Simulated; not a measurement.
# MnCo (Pm-3m): single point with PBE

Aim: the single point of MnCo with PBE.

Program: an electronic-structure code. These are calculated values, not measurements. Logs are shortened: lines on timing, memory, paths and dates and some standing lists are left out, and cuts for length are marked.

## 1. The crystal as given

It takes space group Pm-3m (No. 221, cubic). The conventional cell has a = 2.854 Å, b = 2.854 Å, c = 2.854 Å, α = 90.00°, β = 90.00°, γ = 90.00°. Co (site symmetry m-3m) has 8 Mn at 2.47 Å as nearest neighbours. Mn (site symmetry m-3m) has 8 Co at 2.47 Å as nearest neighbours.

The cell comes from a database or a generator and needn't be the stable form of this composition.

## 2. Single point, PBE, collinear spin, ferromagnetic start

Input file input.yaml:

```yaml
crystal:
  lattice:
    - [2.8536, 0.0, 0.0]
    - [0.0, 2.8536, 0.0]
    - [0.0, 0.0, 2.8536]
  atoms:
    - { symbol: Co, position: [0.5, 0.5, 0.5], spin: 3.5 }
    - { symbol: Mn, position: [0.0, 0.0, 0.0], spin: 5.5 }
hamiltonian:
  xc: pbe
  pseudopotentials: { kind: paw }
magnetization:
  spin_polarized: true
kpoints:
  mp_grid: { grid: [9, 9, 9] }
scf:
  occupations: { method: fermi_dirac, width: 0.05 }
output:
  forces: true
  stress: true
  eigenvalues: true
```

Potentials or basis: built-in PAW.

Started as:

```console
> dft run input.yaml --threads 2 --pin off --max-ram 5120MiB --backend cpu --events-out ev --progress --plain --runs-dir out
```

Standard output:

```text
Warning: where an SCF of this run starts from atoms to list the orders of its open shells, Co (site 0, from 0) starts with 3.00 μB on its 3d shell, in the place of the 3.50 μB that the deck gives it: its open shells can hold no more by Hund's first rule. To start from spheres of the given moment, type scf.initial_density.shell_occupations: []
Warning: where an SCF of this run starts from atoms to list the orders of its open shells, Mn (site 1, from 0) starts with 5.00 μB on its 3d shell, in the place of the 5.50 μB that the deck gives it: its open shells can hold no more by Hund's first rule. To start from spheres of the given moment, type scf.initial_density.shell_occupations: []
Warning: RAYON_NUM_THREADS=2 ignored (pool sized by the plan → 2); use --threads N
Engine: dft, aarch64-unknown-linux-gnu
Pseudopotentials: kind: paw
Pseudopotential: Co, paw, valence charge 17, recommended cutoff 420 eV (normal), Co.paw
Pseudopotential: Mn, paw, valence charge 15, recommended cutoff 420 eV (normal), Mn.paw
Functional definition: PBE
  parameter kappa = 0.804
  parameter beta = 0.06672455060314922
  exchange = pbe_x(kappa = kappa, mu = beta*pi^2/3)
  correlation = pbe_c(beta = beta)
Crystal: 2 atoms, lattice volume = 23.237 Å³
Basis set: ecut = 420 eV, 461 PW (Γ), exchange–correlation on 40×40×40 points (8 copies of the dense FFT grid, shifted against one another)
Bands: 25, of which v1, the nominal top of the filled ones, is band 16 counted from 1 (15 counted from 0)
Symmetry: 48 space group operations
Space group: Pm-3m (ITA 221), of the structure as read, at distance tolerance 2.9e-5 Å
Magnetic group: BNS 221.92 (UNI 1594), of the structure as read, at distance tolerance 2.9e-5 Å
k-points: 35 of 729
Non-local potential: Co, projectors of the file, l = 0: 3, l = 1: 2, l = 2: 3, l = 3: 1
Non-local potential: Mn, projectors of the file, l = 0: 3, l = 1: 2, l = 2: 3, l = 3: 1
PAW form: soft (Blöchl's): semilocal exchange-correlation on the pseudo side does not see the compensation charge
PAW one-centre angular grid: Co, 590 points (default); XC on 64 Gauss nodes
PAW one-centre angular grid: Mn, 590 points (default); XC on 64 Gauss nodes
Initial density: superposition of atomic densities (chi_scale 0.1, normalization cell)
Starting moments: Σ|m| = 9 μB on 2 of 2 sites
Initial wavefunctions: pseudopotential atomic-orbital guess
Functional: x = pbe(κ = 0.804, μ = 0.2195149727645171), c = pbe(β = 0.06672455060314922)
SCF iter   1: F=—  HF=-9026.174410 eV  |F-HF|=—  |Δ(HF+E_count)|=         —  Δρ=2.70e-1 (↑2.70e-1 ↓1.57e-1)  dr2=2.82e0  dr2_m=9.47e0  M=3.941 μB ∫|m|=3.999 μB  β_m=0.30  ethr=3.10e-3  ⟨swp⟩=5.5  Hψ=6553  notcnv=0
Mixer restart at iter 1: flushing history
preconditioner: auto → none  [metal: Δε(μ)=0.041 eV  Ē_g=10.820 eV  σ=0.050 eV  W_gap=0.20  n_scr=6 (ndim 8)  ℏωp=30.8 eV  f_vac=0.000  D(μ)=2.83/eV (n_scr^D=32)  sad-step TF]
SCF iter   2: F=—  HF=-9024.381893 eV  |F-HF|=—  |Δ(HF+E_count)|=    1.79e0  Δρ=1.52e-1 (↑1.52e-1 ↓1.28e-1)  dr2=2.84e-1  dr2_m=4.15e0  M=3.996 μB ∫|m|=4.080 μB  β_m=0.52  ethr=3.10e-3  ⟨swp⟩=2.9  Hψ=3369  notcnv=0  defer=145
SCF iter   3: F=—  HF=-9025.238420 eV  |F-HF|=—  |Δ(HF+E_count)|=   8.57e-1  Δρ=7.93e-2 (↑7.93e-2 ↓3.46e-2)  dr2=1.38e0  dr2_m=2.60e-1  M=3.976 μB ∫|m|=4.102 μB  β_m=0.47  ethr=8.89e-4  ⟨swp⟩=3.0  Hψ=3765  notcnv=0  defer=145
SCF iter   4: F=—  HF=-9025.015370 eV  |F-HF|=—  |Δ(HF+E_count)|=   2.23e-1  Δρ=4.76e-2 (↑2.60e-2 ↓4.76e-2)  dr2=8.94e-1  dr2_m=2.78e-2  M=4.007 μB ∫|m|=4.134 μB  β_m=0.37  ethr=8.89e-4  ⟨swp⟩=3.0  Hψ=4278  notcnv=0  defer=148
SCF iter   5: F=—  HF=-9024.988443 eV  |F-HF|=—  |Δ(HF+E_count)|=   2.69e-2  Δρ=1.77e-2 (↑1.30e-2 ↓1.77e-2)  dr2=6.78e-2  dr2_m=2.42e-2  M=4.028 μB ∫|m|=4.169 μB  β_m=0.48  ethr=8.89e-4  ⟨swp⟩=2.6  Hψ=2982  notcnv=0  defer=149
SCF iter   6: F=—  HF=-9025.020945 eV  |F-HF|=—  |Δ(HF+E_count)|=   3.25e-2  Δρ=6.34e-3 (↑4.07e-3 ↓6.34e-3)  dr2=9.01e-3  dr2_m=2.98e-3  M=4.029 μB ∫|m|=4.172 μB  β_m=0.73  ethr=2.12e-4  ⟨swp⟩=2.4  Hψ=3080  notcnv=0  defer=149
SCF iter   7: F=—  HF=-9025.026217 eV  |F-HF|=—  |Δ(HF+E_count)|=   5.27e-3  Δρ=1.52e-3 (↑1.52e-3 ↓1.33e-3)  dr2=4.69e-4  dr2_m=2.34e-4  M=4.028 μB ∫|m|=4.174 μB  β_m=0.72  ethr=2.82e-5  ⟨swp⟩=2.0  Hψ=3174  notcnv=0  defer=149
SCF iter   8: F=—  HF=-9025.026300 eV  |F-HF|=—  |Δ(HF+E_count)|=   8.27e-5  Δρ=1.52e-4 (↑1.52e-4 ↓1.49e-4)  dr2=2.58e-6  dr2_m=2.72e-6  M=4.029 μB ∫|m|=4.174 μB  β_m=0.86  ethr=1.46e-6  ⟨swp⟩=2.1  Hψ=2639  notcnv=0  defer=149
SCF iter   9: F=—  HF=-9025.026299 eV  |F-HF|=—  |Δ(HF+E_count)|=   1.31e-6  Δρ=6.01e-5 (↑5.86e-5 ↓6.01e-5)  dr2=2.15e-6  dr2_m=3.57e-8  M=4.029 μB ∫|m|=4.174 μB  β_m=0.84  ethr=8.07e-9  ⟨swp⟩=2.0  Hψ=2888  notcnv=0  defer=149
SCF iter  10: F=—  HF=-9025.026299 eV  |F-HF|=—  |Δ(HF+E_count)|=   3.69e-8  Δρ=1.63e-5 (↑1.63e-5 ↓1.24e-5)  dr2=1.31e-7  dr2_m=7.86e-9  M=4.029 μB ∫|m|=4.174 μB  β_m=0.92  ethr=6.72e-9  ⟨swp⟩=1.3  Hψ=1875  notcnv=0  defer=149
SCF iter  11: F=—  HF=-9025.026299 eV  |F-HF|=—  |Δ(HF+E_count)|=   1.10e-9  Δρ=5.11e-6 (↑5.11e-6 ↓3.61e-6)  dr2=1.19e-8  dr2_m=1.82e-10  M=4.029 μB ∫|m|=4.174 μB  β_m=0.96  ethr=4.10e-10  ⟨swp⟩=2.0  Hψ=2201  notcnv=0  defer=149
SCF iter  12: F=-9025.026299 eV  HF=-9025.026299 eV  |F-HF|=1.86e-8  |Δ(HF+E_count)|=   2.52e-9  Δρ=6.10e-6 (↑3.78e-6 ↓6.10e-6)  dr2=2.00e-8  dr2_m=3.45e-10  M=4.029 μB ∫|m|=4.174 μB  ethr=3.72e-11  ⟨swp⟩=6.5  Hψ=6555  notcnv=0
SCF 1 converged in 12 iterations: F = -9025.026299 eV  dr2 = 2.00e-8
SCF converged after 12 iterations
Magnetization: 4.0291 μB (18.0146 up, 13.9854 down)
Absolute magnetization: 4.1748 μB (∫|ρ↑−ρ↓|, with the PAW one-centre terms)
Spin contamination: 0.0917 ħ² per cell (⟨S²⟩ above its minimum at these occupations)
Per-site moments (μB) at R_I (Å): [(1.2424941891227264, 1.0194071630487007), (2.7643998060467077, 1.0194071630487007)]
Free energy (F): -9025.026299 eV
Harris-Foulkes:  -9025.026299 eV  (|F-HF|=1.86e-8)
Internal energy: -9025.012725 eV  (E = F + TS)
E sigma→0 (E₀):  -9025.019512 eV
Entropy (-TS):   -0.013574 eV (-6.787 meV/atom)
Fermi energy:    17.942168 eV
--- Per-component energies (eV) ---
  E_band       = -444.436087
  E_kinetic    = 758.180315
  E_local      = -4598.432928  (includes V_loc(G=0)·N_el)
  E_nonlocal   = 695.975747
  E_hartree    = 1918.918163
  E_xc         = -273.088726
  E_vxc        = -351.232003  (∫ρ·V_xc dr)
  E_paw        = -2815.096179  (= ΣΔE_a)
  E_vpaw       = -786.760170  (= ΣTr[D̂ρ^β])
  E_aug_tail   = 0.000040  (compensation charges beyond the density's cutoff)
  E_ewald      = -4711.469156
  E_smearing   = -0.013574  (= −TS)
  E_closure    = -0.000000  (closes the sum)
  Σ components = -9025.026299   (vs F -9025.026299, Δ=0.00e0)
--- Forces (eV/Å), atoms counted from 1 ---
  atom   1  Co     0.00000000    -0.00000000    -0.00000000
  atom   2  Mn    -0.00000000     0.00000000     0.00000000
  max |Σ_I F_I| component: 1.15e-28 eV/Å
--- Stress (GPa, compression-positive) ---
       -0.148254      -0.000000       0.000000
       -0.000000      -0.148254       0.000000
        0.000000       0.000000      -0.148254
  P = ⅓ Tr σ = -0.1483 GPa (-1.483 kbar)
--- Band table (eV; the first three rows and the last of 70) ---
  k-point 0 ↑: bands = ["-77.6816", "-62.4566", "-40.9278", "-40.9278", "-40.9278", "-31.1422", "-31.1422", "-31.1422", "9.4091", "13.1564", "13.1564", "15.7768", "15.7768", "15.7768", "16.8961", "16.8961", "18.2135", "18.2135", "18.2135", "27.4390", "27.4390", "27.4390", "33.2547", "33.2547", "38.0237"]
  k-point 1 ↑: bands = ["-77.6812", "-62.4556", "-40.9321", "-40.9273", "-40.9273", "-31.1539", "-31.1416", "-31.1416", "9.6612", "13.2634", "13.2642", "15.7745", "15.7745", "15.8452", "16.7829", "16.9410", "17.9969", "17.9969", "18.1386", "25.9125", "27.9197", "27.9197", "33.3149", "34.2625", "38.8896"]
  k-point 2 ↑: bands = ["-77.6802", "-62.4532", "-40.9427", "-40.9261", "-40.9261", "-31.1836", "-31.1401", "-31.1401", "10.3888", "13.5233", "13.5767", "15.7866", "15.7866", "16.0424", "16.4557", "17.0654", "17.4810", "17.4810", "17.9246", "23.2323", "29.2206", "29.2206", "33.5054", "35.2072", "38.5746"]
  k-point 34 ↓: bands = ["-76.1289", "-59.2983", "-39.4552", "-39.4550", "-39.4550", "-28.1594", "-28.1594", "-28.1591", "15.5229", "15.6315", "15.6315", "16.2254", "16.3434", "16.3434", "18.8491", "18.8491", "20.7217", "20.7217", "25.0380", "26.3661", "26.3661", "27.5527", "28.4638", "28.4638", "29.4372"]
```

It took 2.4 s on 2 threads of Arm Neoverse V2, shared host; peak memory 0.33 GiB.

Results:

```
Free energy            : -9025.0263 eV
Pressure               : -0.1 GPa
Band gap on the k mesh : none (metal or under the smearing width)
Net moment             : 4.03 μB per cell
Absolute moment        : 4.17 μB per cell
Site moments           : Co +1.24; Mn +2.76 μB
```

Levels at points of the mesh, in eV from the Fermi level:
Spin up:
| k point | band 15 | band 16 | band 17 | band 18 | band 19 | band 20 | band 21 | band 22 |
| --- | --- | --- | --- | --- | --- | --- | --- | --- |
| (0.00, 0.00, 0.00) | -1.05 | -1.05 | 0.27 | 0.27 | 0.27 | 9.50 | 9.50 | 9.50 |
Spin down:
```tsv
k point	band 12	band 13	band 14	band 15	band 16	band 17
(0.00, 0.00, 0.00)	-0.88	-0.88	-0.88	1.59	1.59	2.49
```
